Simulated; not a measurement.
# LiSi2C4: one candidate of a structure search

The task: take a trial cell of LiSi2C4 to zero force and stress.

Computed with an electronic-structure code (DFT PBE, scalar-relativistic, plane waves, PAW, unless a step's input says otherwise).

### Step 1. Starting point

Symmetry: P-1, No. 2, triclinic system. Conventional cell: a = 2.958 Å, b = 3.553 Å, c = 4.424 Å, α = 70.41°, β = 78.95°, γ = 86.47°. Li (site symmetry -1) has 4 Si at 1.70 to 1.97 Å and 4 C at 1.85 to 1.98 Å as nearest neighbours. Si (site symmetry 1) is surrounded by 2 Li at 1.70 to 1.97 Å and 5 C at 1.78 to 2.02 Å. C (site symmetry 1) is surrounded by 3 C at 1.69 to 2.09 Å and 3 Si at 1.78 to 2.02 Å and 1 Li at 1.98 Å. C (site symmetry 1) has 3 C at 1.69 to 1.80 Å and 2 Si at 1.82 to 1.84 Å and 1 Li at 1.85 Å as nearest neighbours.

Coordinates:

```xyz
7
Lattice="2.9582 0.0000 0.0000 0.2191 3.5466 0.0000 0.8478 1.4339 4.0985" Properties=species:S:1:pos:R:3 pbc="T T T"
Li    1.9030    0.7170    2.0493
Si    3.4328    4.5585    3.0918
Si    0.5923    0.4220    1.0067
C     1.5855    2.1730    3.3547
C     3.0314    2.8155    2.7532
C     0.9937    2.1650    1.3453
C     2.4396    2.8075    0.7439
```

A structure generator made this guess: 4-, 5-connected net, elements by coordination, guests in its cages (P-1, No. 2). Its size is a rough estimate.

### Step 2. A first look at the guess

The input, input.yaml:

```yaml
crystal:
  lattice:
    - [2.95817669, 0.0, 0.0]
    - [0.21905032, 3.54655501, 0.0]
    - [0.84784791, 1.43393337, 4.09854334]
  atoms:
    - { symbol: Li, position: [0.5, 0.0, 0.5] }
    - { symbol: Si, position: [0.87162602, 0.98031902, 0.754372] }
    - { symbol: Si, position: [0.12837398, 0.01968098, 0.245628] }
    - { symbol: C, position: [0.280509, 0.28176799, 0.81849903] }
    - { symbol: C, position: [0.79352897, 0.52226698, 0.67176199] }
    - { symbol: C, position: [0.20647103, 0.47773302, 0.32823801] }
    - { symbol: C, position: [0.719491, 0.71823201, 0.18150097] }
basis:
  ecutwfc: 420
kpoints:
  mp_grid: { grid: [6, 6, 4] }
hamiltonian:
  xc: pbe
scf:
  occupations: { method: gaussian, width: 0.1 }
  lower_state_search: "off"
output:
  forces: true
  stress: true
  eigenvalues: true
```

Launch:

```bash
dft run input.yaml --threads 1 --pin off --max-ram 2560MiB --backend cpu --events-out ev --progress --plain --runs-dir out
```

What it wrote (excerpt; [...] marks lines left out):

```text
[...]
SCF converged after 7 iterations
Free energy (F): -2459.483932 eV
[...]
E sigma→0 (E₀):  -2459.479222 eV
Entropy (-TS):   -0.009420 eV (-1.346 meV/atom)
Fermi energy:    17.083447 eV
[...]
--- Forces (eV/Å), atoms counted from 1 ---
  atom   1  Li     0.00000000     0.00000000     0.00000000
  atom   2  Si     1.51863128    -1.22729215     5.09775705
  atom   3  Si    -1.51863128     1.22729215    -5.09775705
  atom   4  C      2.06167951     0.82340855    -0.42039730
  atom   5  C     -0.01305499    -2.33728321     1.11286141
  atom   6  C      0.01305499     2.33728321    -1.11286141
  atom   7  C     -2.06167951    -0.82340855     0.42039730
[...]
--- Stress (GPa, compression-positive) ---
      138.966886      30.447135      43.007329
       30.447142     102.685681       0.037142
       43.007330       0.037142     149.920826
  P = ⅓ Tr σ = 130.5245 GPa (1305.245 kbar)
--- Band table (eV; the first three rows and the last of 76) ---
  k-point 0: bands = ["-31.6659", "-4.7331", "0.8480", "2.9460", "5.5086", "7.5996", "7.7232", "9.3118", "9.4960", "9.5121", "12.0202", "15.0362", "15.2898", "17.1489", "18.7555", "19.2518", "20.1008", "20.4106", "21.4616", "22.6607", "24.3639"]
[...]
```

Run time: 3.5 s. Hardware: 1 thread of Arm Neoverse V2, shared host; peak memory 0.33 GiB.

Read-out: pressure 130.5 GPa, largest force 5.46 eV/Å, gap on this mesh none (metal). A guess like this is first relaxed loosely on the coarse mesh.

### Step 3. Spin check on a coarse mesh

The input, input.yaml:

```yaml
crystal:
  lattice:
    - [2.95817669, 0.0, 0.0]
    - [0.21905032, 3.54655501, 0.0]
    - [0.84784791, 1.43393337, 4.09854334]
  atoms:
    - { symbol: Li, position: [0.5, 0.0, 0.5] }
    - { symbol: Si, position: [0.87162602, 0.98031902, 0.754372] }
    - { symbol: Si, position: [0.12837398, 0.01968098, 0.245628] }
    - { symbol: C, position: [0.280509, 0.28176799, 0.81849903], spin: 1.0 }
    - { symbol: C, position: [0.79352897, 0.52226698, 0.67176199], spin: 1.0 }
    - { symbol: C, position: [0.20647103, 0.47773302, 0.32823801], spin: 1.0 }
    - { symbol: C, position: [0.719491, 0.71823201, 0.18150097], spin: 1.0 }
basis:
  ecutwfc: 420
kpoints:
  mp_grid: { grid: [6, 6, 4] }
hamiltonian:
  xc: pbe
scf:
  occupations: { method: gaussian, width: 0.1 }
  lower_state_search: "off"
output:
  forces: true
  stress: true
  eigenvalues: true
  populations: true
magnetization:
  spin_polarized: true
```

Launch:

```bash
dft run input.yaml --threads 1 --pin off --max-ram 2560MiB --backend cpu --events-out ev --progress --plain --runs-dir out
```

What it wrote (excerpt; [...] marks lines left out):

```text
[...]
SCF converged after 15 iterations
Magnetization: 0.0000 μB (13.5000 up, 13.5000 down)
Absolute magnetization: 0.0000 μB (∫|ρ↑−ρ↓|, with the PAW one-centre terms)
Spin contamination: 0.0000 ħ² per cell (⟨S²⟩ above its minimum at these occupations)
[...]
Free energy (F): -2459.483932 eV
[...]
E sigma→0 (E₀):  -2459.479222 eV
Entropy (-TS):   -0.009420 eV (-1.346 meV/atom)
Fermi energy:    17.083453 eV
[...]
  P = ⅓ Tr σ = 130.5245 GPa (1305.245 kbar)
--- Band table (eV; the first three rows and the last of 152) ---
[... band rows left out ...]
[...]
--- Löwdin populations: 7 sites ---
  site symbol       q [e]    m [muB]
     0     Li      2.1061     0.0000
     1     Si      3.1455     0.0000
     2     Si      3.1455     0.0000
     3      C      4.5872    -0.0000
     4      C      4.4366    -0.0000
     5      C      4.4366    -0.0000
     6      C      4.5872    -0.0000
  spilling = 0.020570 (of n_electrons = 27.000000)
```

Run time: 15 s. Hardware: 1 thread of Arm Neoverse V2, shared host; peak memory 0.38 GiB.

Site by site:

```tsv
atom	Löwdin electrons
Li1	2.11
Si2	3.15
Si3	3.15
C4	4.59
C5	4.44
C6	4.44
C7	4.59
```

The Löwdin counts miss 0.56 of the 27 electrons, which the atomic orbitals do not span, so they are no charges.

The same cell is solved with trial moments on C. The largest site moment that stays is 0.00 μB and the cell's total 0.00 μB. The workflow keeps spin only above 0.25 μB on a site, so the next run goes without spin.

(Continued in part 2 of 3.)
